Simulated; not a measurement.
# LiO: a jump into a vacancy on the Li sites, part 2 of 3

This session takes LiO and sets out to estimate the barrier for vacancy migration on the Li sites.

DFT PBE, scalar-relativistic, plane waves, PAW. The steps go on from the part before.

## 5. Relaxing the state after the jump

input.yaml, as its differences from that of step 4:

```diff
@@ -13,3 +13,3 @@
     - { symbol: Li, position: [0.3333333333, 0.6666666667, 0.0] }
-    - { symbol: Li, position: [1.1666666667, 1.0, -0.125] }
+    - { symbol: Li, position: [1.3333333333, 1.0, -0.25] }
     - { symbol: Li, position: [0.6666666667, 0.3333333333, 0.5] }
@@ -48,3 +48,2 @@
   f_tol: 0.02
-  max_steps: 60
-  escape_saddle: false
+  max_steps: 50
```

On the command line:

```
> dft run input.yaml --threads 4 --pin off --max-ram 9216MiB --backend cpu --events-out ev --progress --plain --runs-dir out
```

What it wrote:

```text
Warning: output.stress: scf.convergence.dr2_threshold = 1e-7 eV (the SCF's general default) is looser than the 2.3e-9 eV advised for a printed stress (1e-10 eV for each atom of the cell: 23). What an SCF threshold leaves in a stress goes as its square root, and in the free energy as the threshold itself, and one threshold admits the most on a small cell: of the crystals measured, under no hybrid functional and no lock of the moments, on runs that ended without the residual-converged pass, on stresses that held no estimate of that error, the worst erred by over 100 MPa in a component at 1e-7 eV an atom and by under 5 at 1e-10. Every solve of this run answers to scf.convergence.dr2_threshold, and the tensor of one is reported: a single SCF on the reported geometry and on this run's grids (its basis.xc_grid and basis.ecutrho_ratio typed), with scf.convergence.dr2_threshold at 2.3e-9 eV or tighter, prints it and tightens no other solve. Else set scf.convergence.dr2_threshold to 2.3e-9 eV or tighter. The threshold is an SCF's pass mark: one that does not reach it within its budget of iterations ends unconverged, or closes short of it on a stop that the run arms, and scf.convergence.dr2_threshold's page says what that costs each kind of run
Warning: RAYON_NUM_THREADS=4 ignored (pool sized by the plan → 4); use --threads N
Engine: dft, aarch64-unknown-linux-gnu
Pseudopotentials: kind: paw
Pseudopotential: Li, paw, valence charge 3, recommended cutoff 420 eV (normal), Li.paw
Pseudopotential: O, paw, valence charge 6, recommended cutoff 420 eV (normal), O.paw
Functional definition: PBE
  parameter kappa = 0.804
  parameter beta = 0.06672455060314922
  exchange = pbe_x(kappa = kappa, mu = beta*pi^2/3)
  correlation = pbe_c(beta = beta)
Crystal: 23 atoms, lattice volume = 199.526 Å³
Basis set: ecut = 420 eV, 3907 PW (Γ), exchange–correlation on 80×80×108 points (8 copies of the dense FFT grid, shifted against one another)
Bands: 76, of which v1, the nominal top of the filled ones, is band 53 counted from 1 (52 counted from 0)
Symmetry: 12 space group operations
Space group: P-31m (ITA 162), of the structure as read, at distance tolerance 5.8e-5 Å
k-points: 24 of 144
Non-local potential: Li, projectors of the file, l = 0: 3, l = 1: 2, l = 2: 1
Non-local potential: O, projectors of the file, l = 0: 2, l = 1: 2, l = 2: 1
PAW form: soft (Blöchl's): semilocal exchange-correlation on the pseudo side does not see the compensation charge
PAW one-centre angular grid: Li, 110 points (default); XC on 64 Gauss nodes
PAW one-centre angular grid: O, 110 points (default); XC on 64 Gauss nodes
Initial density: superposition of atomic densities (neutral atoms: chi_scale 0, normalization atom), corrected by the library's trained network
Initial wavefunctions: pseudopotential atomic-orbital guess
Functional: x = pbe(κ = 0.804, μ = 0.2195149727645171), c = pbe(β = 0.06672455060314922)
SCF iter   1: F=—  HF=-9061.251781 eV  |F-HF|=—  |Δ(HF+E_count)|=         —  Δρ=5.05e-3  dr2=2.89e-2  ethr=1.77e-3  ⟨swp⟩=5.4  Hψ=7452  notcnv=0  defer=160
preconditioner: auto → LDOS  [metal: Δε(μ)=0.014 eV  Ē_g=15.576 eV  σ=0.050 eV  W_gap=0.16  n_scr=54 (ndim 8)  ℏωp=23.9 eV  f_vac=0.013  D(μ)=11.50/eV (n_scr^D=108)  β→1.0]
SCF iter   2: F=—  HF=-9061.251182 eV  |F-HF|=—  |Δ(HF+E_count)|=   5.99e-4  Δρ=1.54e-3  dr2=2.51e-3  ethr=2.75e-5  ⟨swp⟩=2.1  Hψ=2873  notcnv=0  defer=404
SCF iter   3: F=—  HF=-9061.251923 eV  |F-HF|=—  |Δ(HF+E_count)|=   7.41e-4  Δρ=7.35e-4  dr2=1.94e-3  ethr=2.39e-6  ⟨swp⟩=2.0  Hψ=2271  notcnv=0  defer=404
SCF iter   4: F=—  HF=-9061.251796 eV  |F-HF|=—  |Δ(HF+E_count)|=   1.27e-4  Δρ=5.55e-4  dr2=8.08e-4  ethr=1.85e-6  ⟨swp⟩=1.0  Hψ=1420  notcnv=0  defer=404
SCF iter   5: F=—  HF=-9061.251694 eV  |F-HF|=—  |Δ(HF+E_count)|=   1.01e-4  Δρ=2.59e-4  dr2=2.05e-4  ethr=7.69e-7  ⟨swp⟩=1.0  Hψ=1420  notcnv=0  defer=404
SCF iter   6: F=-9061.251656 eV  HF=-9061.251660 eV  |F-HF|=4.37e-6  |Δ(HF+E_count)|=   3.38e-5  Δρ=5.76e-5  dr2=7.24e-6  ethr=9.52e-9  ⟨swp⟩=17.5  Hψ=15026  notcnv=0
SCF 1 converged in 6 iterations: F = -9061.251656 eV  dr2 = 7.24e-6
relax step   1: F+E_penalty+E_count = -9061.25165604 eV  Δ(F+E_penalty+E_count) = +0.000e0 eV  max|allowed force component| = 8.539e-1 eV/Å  Δτ_max = 0.0000 Å  (6 SCF iters, dr2 threshold 1.00e-5 eV, accepted)
Initial density: handed on by an earlier stage of this run
Initial wavefunctions: those handed on with the density
iter 1 solved again at ethr=3.28e-4 eV; its pass at ethr=3.10e-3 eV (dr2=3.44e-1 eV) is discarded
SCF iter   1: F=—  HF=-9061.550985 eV  |F-HF|=—  |Δ(HF+E_count)|=         —  Δρ=2.23e-2  dr2=3.43e-1  ethr=3.28e-4  ⟨swp⟩=1.0  Hψ=5743  notcnv=0  defer=404
preconditioner: auto → LDOS  [metal: Δε(μ)=0.009 eV  Ē_g=15.687 eV  σ=0.050 eV  W_gap=0.10  n_scr=54 (ndim 8)  ℏωp=23.9 eV  f_vac=0.014  D(μ)=12.20/eV (n_scr^D=110)  β→1.0]
SCF iter   2: F=—  HF=-9061.537563 eV  |F-HF|=—  |Δ(HF+E_count)|=   1.34e-2  Δρ=7.11e-3  dr2=1.03e-1  ethr=3.27e-4  ⟨swp⟩=2.5  Hψ=2342  notcnv=0  defer=404
SCF iter   3: F=—  HF=-9061.524838 eV  |F-HF|=—  |Δ(HF+E_count)|=   1.27e-2  Δρ=4.46e-3  dr2=5.42e-2  ethr=9.77e-5  ⟨swp⟩=2.9  Hψ=2499  notcnv=0  defer=404
SCF iter   4: F=—  HF=-9061.520796 eV  |F-HF|=—  |Δ(HF+E_count)|=   4.04e-3  Δρ=3.50e-3  dr2=3.34e-2  ethr=5.16e-5  ⟨swp⟩=1.0  Hψ=1420  notcnv=0  defer=404
SCF iter   5: F=—  HF=-9061.516254 eV  |F-HF|=—  |Δ(HF+E_count)|=   4.54e-3  Δρ=9.98e-4  dr2=2.37e-3  ethr=3.19e-5  ⟨swp⟩=1.0  Hψ=1471  notcnv=0  defer=404
SCF iter   6: F=—  HF=-9061.515839 eV  |F-HF|=—  |Δ(HF+E_count)|=   4.16e-4  Δρ=1.20e-4  dr2=2.44e-5  ethr=2.26e-6  ⟨swp⟩=2.0  Hψ=1711  notcnv=0  defer=404
SCF iter   7: F=-9061.515841 eV  HF=-9061.515842 eV  |F-HF|=5.89e-7  |Δ(HF+E_count)|=   3.09e-6  Δρ=3.47e-5  dr2=2.40e-6  ethr=2.32e-8  ⟨swp⟩=16.3  Hψ=14343  notcnv=0
SCF 2 converged in 7 iterations: F = -9061.515841 eV  dr2 = 2.40e-6
  Residual-converged pass: ⟨swp⟩=1.0  Hψ=1920  notcnv=0  max |occ|·‖R‖ = 7.0e-9 eV (tolerance 1.0e-8 eV)  dr2=2.40e-6  dr2_onsite=3.11e-8  max |Δocc| = 3.4e-10
relax step   2: F+E_penalty+E_count = -9061.51584104 eV  Δ(F+E_penalty+E_count) = -2.642e-1 eV  max|allowed force component| = 5.497e-1 eV/Å  Δτ_max = 0.0567 Å  (7 SCF iters, dr2 threshold 4.56e-5 eV, accepted)
iter 1 solved again at ethr=7.75e-4 eV; its pass at ethr=3.10e-3 eV (dr2=8.13e-1 eV) is discarded
SCF iter   1: F=—  HF=-9061.799939 eV  |F-HF|=—  |Δ(HF+E_count)|=         —  Δρ=2.28e-2  dr2=8.12e-1  ethr=7.75e-4  ⟨swp⟩=1.0  Hψ=5927  notcnv=0  defer=404
preconditioner: auto → LDOS  [metal: Δε(μ)=0.031 eV  Ē_g=15.796 eV  σ=0.050 eV  W_gap=0.34  n_scr=54 (ndim 8)  ℏωp=23.9 eV  f_vac=0.014  D(μ)=12.70/eV (n_scr^D=122)  β→1.0]
SCF iter   2: F=—  HF=-9061.751830 eV  |F-HF|=—  |Δ(HF+E_count)|=   4.81e-2  Δρ=1.12e-2  dr2=2.15e-1  ethr=7.74e-4  ⟨swp⟩=3.0  Hψ=2567  notcnv=0  defer=404
SCF iter   3: F=—  HF=-9061.735804 eV  |F-HF|=—  |Δ(HF+E_count)|=   1.60e-2  Δρ=7.04e-3  dr2=1.64e-1  ethr=2.05e-4  ⟨swp⟩=3.0  Hψ=2558  notcnv=0  defer=404
SCF iter   4: F=—  HF=-9061.716001 eV  |F-HF|=—  |Δ(HF+E_count)|=   1.98e-2  Δρ=4.46e-3  dr2=6.14e-2  ethr=1.56e-4  ⟨swp⟩=1.8  Hψ=1457  notcnv=0  defer=404
SCF iter   5: F=—  HF=-9061.706233 eV  |F-HF|=—  |Δ(HF+E_count)|=   9.77e-3  Δρ=7.47e-4  dr2=5.12e-4  ethr=5.84e-5  ⟨swp⟩=2.0  Hψ=1848  notcnv=0  defer=404
SCF iter   6: F=—  HF=-9061.706656 eV  |F-HF|=—  |Δ(HF+E_count)|=   4.23e-4  Δρ=1.84e-4  dr2=3.32e-5  ethr=4.88e-7  ⟨swp⟩=2.0  Hψ=2543  notcnv=0  defer=404
SCF iter   7: F=-9061.706678 eV  HF=-9061.706677 eV  |F-HF|=7.83e-7  |Δ(HF+E_count)|=   2.12e-5  Δρ=5.39e-5  dr2=2.70e-6  ethr=1.80e-8  ⟨swp⟩=16.3  Hψ=15606  notcnv=0
SCF 3 converged in 7 iterations: F = -9061.706678 eV  dr2 = 2.70e-6
relax step   3: F+E_penalty+E_count = -9061.70667807 eV  Δ(F+E_penalty+E_count) = -1.908e-1 eV  max|allowed force component| = 1.531e-1 eV/Å  Δτ_max = 0.1067 Å  (7 SCF iters, dr2 threshold 1.89e-5 eV, accepted)
[... 9 lines left out ...]
relax step   4: F+E_penalty+E_count = -9061.71784917 eV  Δ(F+E_penalty+E_count) = -1.117e-2 eV  max|allowed force component| = 5.535e-2 eV/Å  Δτ_max = 0.0318 Å  (7 SCF iters, dr2 threshold 1.82e-6 eV, accepted)
SCF iter   1: F=—  HF=-9061.723336 eV  |F-HF|=—  |Δ(HF+E_count)|=         —  Δρ=6.71e-3  dr2=2.10e-2  ethr=3.94e-4  ⟨swp⟩=2.0  Hψ=2596  notcnv=0  defer=404
preconditioner: auto → LDOS  [metal: Δε(μ)=0.023 eV  Ē_g=15.771 eV  σ=0.050 eV  W_gap=0.26  n_scr=54 (ndim 8)  ℏωp=23.9 eV  f_vac=0.017  D(μ)=12.63/eV (n_scr^D=122)  β→1.0]
SCF iter   2: F=—  HF=-9061.722298 eV  |F-HF|=—  |Δ(HF+E_count)|=   1.04e-3  Δρ=1.74e-3  dr2=3.22e-3  ethr=2.00e-5  ⟨swp⟩=2.0  Hψ=2976  notcnv=0  defer=404
SCF iter   3: F=—  HF=-9061.721548 eV  |F-HF|=—  |Δ(HF+E_count)|=   7.49e-4  Δρ=2.59e-4  dr2=4.80e-5  ethr=3.07e-6  ⟨swp⟩=2.0  Hψ=2211  notcnv=0  defer=404
SCF iter   4: F=—  HF=-9061.721954 eV  |F-HF|=—  |Δ(HF+E_count)|=   4.05e-4  Δρ=7.71e-5  dr2=1.25e-5  ethr=4.57e-8  ⟨swp⟩=2.0  Hψ=2315  notcnv=0  defer=404
SCF iter   5: F=—  HF=-9061.721954 eV  |F-HF|=—  |Δ(HF+E_count)|=   2.49e-7  Δρ=4.76e-5  dr2=6.38e-6  ethr=1.19e-8  ⟨swp⟩=1.2  Hψ=1558  notcnv=0  defer=404
SCF iter   6: F=—  HF=-9061.721953 eV  |F-HF|=—  |Δ(HF+E_count)|=   4.27e-7  Δρ=2.76e-5  dr2=2.52e-6  ethr=6.08e-9  ⟨swp⟩=1.0  Hψ=1420  notcnv=0  defer=404
SCF iter   7: F=—  HF=-9061.721953 eV  |F-HF|=—  |Δ(HF+E_count)|=   3.81e-7  Δρ=1.30e-5  dr2=5.07e-7  ethr=2.40e-9  ⟨swp⟩=1.0  Hψ=1420  notcnv=0  defer=404
SCF iter   8: F=-9061.721953 eV  HF=-9061.721953 eV  |F-HF|=6.20e-10  |Δ(HF+E_count)|=   5.38e-8  Δρ=1.54e-6  dr2=2.71e-9  ethr=9.52e-11  ⟨swp⟩=12.6  Hψ=11954  notcnv=0
SCF 5 converged in 8 iterations: F = -9061.721953 eV  dr2 = 2.71e-9
relax step   5: F+E_penalty+E_count = -9061.72195272 eV  Δ(F+E_penalty+E_count) = -4.104e-3 eV  max|allowed force component| = 1.338e-2 eV/Å  Δτ_max = 0.0141 Å  (8 SCF iters, accepted)
SCF converged after 8 iterations
Free energy (F): -9061.721953 eV
Harris-Foulkes:  -9061.721953 eV  (|F-HF|=6.20e-10)
Internal energy: -9061.706155 eV  (E = F + TS)
E sigma→0 (E₀):  -9061.714054 eV
Entropy (-TS):   -0.015798 eV (-0.687 meV/atom)
Fermi energy:    3.873980 eV
--- Per-component energies (eV) ---
  E_band       = -1177.698774
  E_kinetic    = 2339.963715
  E_local      = -5712.650539  (includes V_loc(G=0)·N_el)
  E_nonlocal   = 215.729009
  E_hartree    = 1913.171906
  E_xc         = -1007.468609
  E_vxc        = -1286.649951  (∫ρ·V_xc dr)
  E_paw        = -2121.809237  (= ΣΔE_a)
  E_vpaw       = -560.462672  (= ΣTr[D̂ρ^β])
  E_aug_tail   = 0.028699  (compensation charges beyond the density's cutoff)
  E_ewald      = -4688.671100
  E_smearing   = -0.015798  (= −TS)
  E_closure    = -0.000000  (closes the sum)
  Σ components = -9061.721953   (vs F -9061.721953, Δ=0.00e0)
--- Forces (eV/Å), atoms counted from 1 ---
  atom   1  Li     0.01028143    -0.00593598     0.00373729
  atom   2  Li     0.00000000     0.01187197     0.00373729
  atom   3  Li    -0.00000000    -0.01187197    -0.00373729
  atom   4  Li    -0.01028143     0.00593598    -0.00373729
  atom   5  Li     0.01028143     0.00593598    -0.00373729
  atom   6  Li    -0.00000000     0.00000000    -0.00000000
  atom   7  Li     0.00000000    -0.00000000     0.00000000
  atom   8  Li    -0.01028143    -0.00593598     0.00373729
  atom   9  Li    -0.00000000     0.00000000    -0.00000000
  atom  10  Li     0.00000000    -0.00000000     0.00000000
  atom  11  Li     0.00000000    -0.00000000     0.00000000
  atom  12  O     -0.01158671    -0.00668959     0.00359872
  atom  13  O      0.01158671    -0.00668959     0.00359872
  atom  14  O      0.00000000     0.01337918     0.00359872
  atom  15  O     -0.00473681    -0.00273480     0.00320721
  atom  16  O      0.00473681    -0.00273480     0.00320721
  atom  17  O      0.00000000     0.00546960     0.00320721
  atom  18  O     -0.00000000    -0.01337918    -0.00359872
  atom  19  O     -0.01158671     0.00668959    -0.00359872
  atom  20  O      0.01158671     0.00668959    -0.00359872
  atom  21  O     -0.00000000    -0.00546960    -0.00320721
  atom  22  O     -0.00473681     0.00273480    -0.00320721
  atom  23  O      0.00473681     0.00273480    -0.00320721
  max |Σ_I F_I| component: 2.17e-18 eV/Å
--- Stress (GPa, compression-positive) ---
        1.216900      -0.000000      -0.000000
       -0.000000       1.216900       0.000000
       -0.000000       0.000000      -0.096409
  P = ⅓ Tr σ = 0.7791 GPa (7.791 kbar)
--- Band table (eV; the first three rows and the last of 24) ---
  k-point 0: bands = ["-40.6047", "-40.2106", "-40.1994", "-40.0213", "-40.0113", "-39.7595", "-39.7558", "-39.7360", "-39.7360", "-39.7359", "-39.7359", "-17.0945", "-16.9412", "-16.8738", "-16.8738", "-16.8500", "-16.8500", "-11.4884", "-10.8066", "-10.8004", "-10.8004", "-10.7020", "-10.7020", "-2.6791", "-1.9746", "-1.9746", "-1.7093", "-1.7093", "-1.6374", "-1.4444", "-1.3478", "-1.1114", "-0.9557", "-0.4075", "-0.4075", "-0.3593", "-0.3593", "0.3177", "0.3177", "0.4481", "0.4481", "2.3203", "2.3203", "2.3212", "2.3212", "2.3747", "2.6257", "2.8663", "3.2311", "3.7690", "3.7690", "3.9820", "3.9820", "6.4495", "7.8216", "7.8216", "8.0588", "8.0588", "8.7641", "10.2945", "10.3772", "12.5461", "13.0738", "13.6604", "13.7771", "14.3902", "14.5431", "14.5431", "14.5628", "14.5628", "15.0671", "15.3478", "15.3478", "15.4706", "15.4706", "16.2592"]
  k-point 1: bands = ["-40.6047", "-40.2106", "-40.1994", "-40.0213", "-40.0113", "-39.7590", "-39.7563", "-39.7360", "-39.7360", "-39.7359", "-39.7359", "-17.0738", "-16.9643", "-16.8712", "-16.8712", "-16.8527", "-16.8527", "-11.3952", "-10.9127", "-10.7931", "-10.7931", "-10.7095", "-10.7095", "-2.4541", "-1.9153", "-1.9153", "-1.6574", "-1.6574", "-1.6113", "-1.4744", "-1.3190", "-1.2831", "-1.0962", "-0.5508", "-0.5508", "-0.4646", "-0.4646", "0.3352", "0.3352", "0.4286", "0.4286", "2.3730", "2.3730", "2.4446", "2.5070", "2.5070", "2.7169", "2.7985", "3.1449", "3.8001", "3.8001", "3.9515", "3.9515", "6.7932", "7.6841", "7.6841", "8.0174", "8.0174", "8.3871", "10.3563", "10.5831", "12.3628", "12.9176", "13.4590", "13.8542", "14.4721", "14.5052", "14.5052", "14.7702", "14.7702", "14.9473", "15.3455", "15.3455", "15.4600", "15.4600", "16.3652"]
  k-point 2: bands = ["-40.6047", "-40.2106", "-40.1994", "-40.0213", "-40.0113", "-39.7579", "-39.7575", "-39.7360", "-39.7360", "-39.7359", "-39.7359", "-17.0316", "-17.0089", "-16.8673", "-16.8673", "-16.8565", "-16.8565", "-11.1875", "-11.1332", "-10.7842", "-10.7842", "-10.7186", "-10.7186", "-1.9295", "-1.8488", "-1.8442", "-1.8442", "-1.6023", "-1.6023", "-1.5538", "-1.5359", "-1.2205", "-1.2090", "-0.6479", "-0.6479", "-0.6222", "-0.6222", "0.3708", "0.3708", "0.3912", "0.3912", "2.4703", "2.4703", "2.5744", "2.6406", "2.6406", "2.6695", "2.9169", "2.9490", "3.8641", "3.8641", "3.8886", "3.8886", "7.5455", "7.5579", "7.5579", "7.6271", "7.9618", "7.9618", "10.4293", "10.7812", "12.1142", "12.7750", "13.3583", "13.9161", "14.5292", "14.5292", "14.6693", "14.7129", "14.9285", "14.9285", "15.3378", "15.3378", "15.4433", "15.4433", "16.5412"]
  k-point 23: bands = ["-40.6046", "-40.2049", "-40.2049", "-40.0163", "-40.0163", "-39.7481", "-39.7477", "-39.7415", "-39.7415", "-39.7404", "-39.7404", "-16.9795", "-16.9795", "-16.9032", "-16.9006", "-16.9006", "-16.8393", "-11.0842", "-11.0842", "-10.9964", "-10.7281", "-10.7252", "-10.7252", "-2.3085", "-2.3085", "-2.1322", "-1.4790", "-1.3318", "-1.3318", "-1.1293", "-1.1293", "-1.0050", "-0.8379", "-0.8379", "-0.6500", "-0.2128", "-0.1689", "-0.1689", "0.0218", "0.0652", "0.0652", "2.3156", "2.3754", "2.3754", "2.5253", "2.5253", "2.7402", "3.3288", "3.3904", "3.3904", "3.7582", "3.8262", "3.8262", "7.1866", "7.1866", "7.3884", "8.1076", "8.3502", "8.3502", "11.1932", "11.8861", "12.1486", "12.1486", "12.5398", "12.5398", "13.4806", "13.9802", "14.0759", "14.0759", "14.2898", "14.2898", "15.8480", "15.8480", "15.8526", "16.0875", "16.2894"]
--- Relaxed structure (5 steps of the walk, 5 accepted, 0 SCFs on fresh bases) ---
  F+E_penalty+E_count = -9061.72195272 eV   max|allowed force component| = 1.338e-2 eV/Å
  atoms:
    - { symbol: Li, position: [1.0000000000000002, 0.3122780786983645, 0.7653600487819733] }
    - { symbol: Li, position: [0.6877219213016356, 0.6877219213016355, 0.7653600487819733] }
    - { symbol: Li, position: [0.3122780786983645, 0.31227807869836444, 0.2346399512180268] }
    - { symbol: Li, position: [1.0000000000000002, 0.6877219213016355, 0.2346399512180268] }
    - { symbol: Li, position: [0.6877219213016356, 0.9999999999999999, 0.2346399512180268] }
    - { symbol: Li, position: [0.6666666666666667, 0.33333333333333337, -1.6673618482318425e-19] }
    - { symbol: Li, position: [0.3333333333333334, 0.6666666666666666, -1.6673618482319278e-19] }
    - { symbol: Li, position: [1.3122780786983645, 1.0, -0.2346399512180268] }
    - { symbol: Li, position: [0.6666666666666667, 0.33333333333333337, 0.5000000000000001] }
    - { symbol: Li, position: [0.3333333333333334, 0.6666666666666666, 0.5000000000000001] }
    - { symbol: Li, position: [1.0000000000000002, 1.0, 0.5000000000000001] }
    - { symbol: O, position: [0.35234243548808053, -5.551115123125783e-17, 0.15527380399722834] }
    - { symbol: O, position: [1.0, 0.35234243548808053, 0.15527380399722834] }
    - { symbol: O, position: [0.6476575645119195, 0.6476575645119194, 0.15527380399722834] }
    - { symbol: O, position: [0.3399095788144114, -2.7755575615628914e-17, 0.3509525405807642] }
    - { symbol: O, position: [1.0000000000000002, 0.33990957881441136, 0.3509525405807642] }
    - { symbol: O, position: [0.6600904211855887, 0.6600904211855886, 0.3509525405807642] }
    - { symbol: O, position: [0.3523424354880806, 0.3523424354880805, 0.8447261960027718] }
    - { symbol: O, position: [1.0000000000000002, 0.6476575645119194, 0.8447261960027718] }
    - { symbol: O, position: [0.6476575645119192, 0.9999999999999998, 0.8447261960027718] }
    - { symbol: O, position: [0.3399095788144114, 0.3399095788144113, 0.6490474594192359] }
    - { symbol: O, position: [1.0000000000000002, 0.6600904211855886, 0.6490474594192359] }
    - { symbol: O, position: [0.6600904211855887, 1.0, 0.6490474594192359] }
```

Wall time 33 s (4 threads of Arm Neoverse V2, shared host); peak memory 0.82 GiB.

Relaxation path:

| step | energy from step 1 (eV/cell) | largest force component (eV/Å) |
| --- | --- | --- |
| 1 | 0.0000 | 0.8539 |
| 2 | -0.2642 | 0.5497 |
| 3 | -0.4550 | 0.1531 |
| 4 | -0.4662 | 0.0554 |
| 5 | -0.4703 | 0.0134 |

Step 1 is the start.

Density in a lattice plane of the grid's cell (edges 5.47 and 7.69 Å, at 0.333 of the third edge), which holds Li and O.

Ten even steps from ' ' (0.03 e/Å³) to '@' (8.32 e/Å³):
```
                      ..::..        
          ::----..                  
        ..**%%##--                  
++--    ..--==--..                ::
%%==      ......                  --
..      ..--==--..                  
        ::**%%**::                  
        ..--==--..                  
                      ..--..        
                      ==@@==        
                      ..--..        
==--..                          ..--
%%**::                          ::**
==--..      ..                  ..--
....      ++##::                  ..
==--..    --++..                ..--
%%++..                          ::##
--::                            ..--
                      ..::..        
                      ++@@++        
```
Columns run along the first of these edges and rows up along the second, over one cell in 18 and 20 even steps from the bottom left corner. Atoms in the plane (fractional): Li at (0.00, 0.77), Li at (0.31, 0.23), Li at (0.67, 1.00), Li at (0.67, 0.50), O at (1.00, 0.16), O at (0.00, 0.35), O at (0.35, 0.84), O at (0.34, 0.65).

ELF in the same plane.

Ten even steps from '0' (0.01) to '9' (0.98):
```
000245555104850000
002688778720000000
001687468840000000
970376567520000005
981024653100000007
420366566410000001
002787368830000000
003787678720000000
000255565204750000
110001110029991001
555200000005750256
678730000000002787
378720000000004786
566302410000001466
642018970000000135
466217940000002576
478610000000004886
788620000000002787
554200000005840255
000000000029992000
```
Columns run along the first of these edges and rows up along the second, over one cell in 18 and 20 even steps from the bottom left corner. Atoms in the plane (fractional): Li at (0.00, 0.77), Li at (0.31, 0.23), Li at (0.67, 1.00), Li at (0.67, 0.50), O at (1.00, 0.16), O at (0.00, 0.35), O at (0.35, 0.84), O at (0.34, 0.65).

Both are smooth fields of the valence electrons: close to the nuclei they are not physical.

Maxima of ELF outside the ion cores: 0.90 beside O, off the lines to its neighbours, 0.6 Å from O; 0.89 in the shell around O, 0.6 Å from O; 0.89 on the O–Li line, 0.7 Å from O.

[end of part 2 of 3]
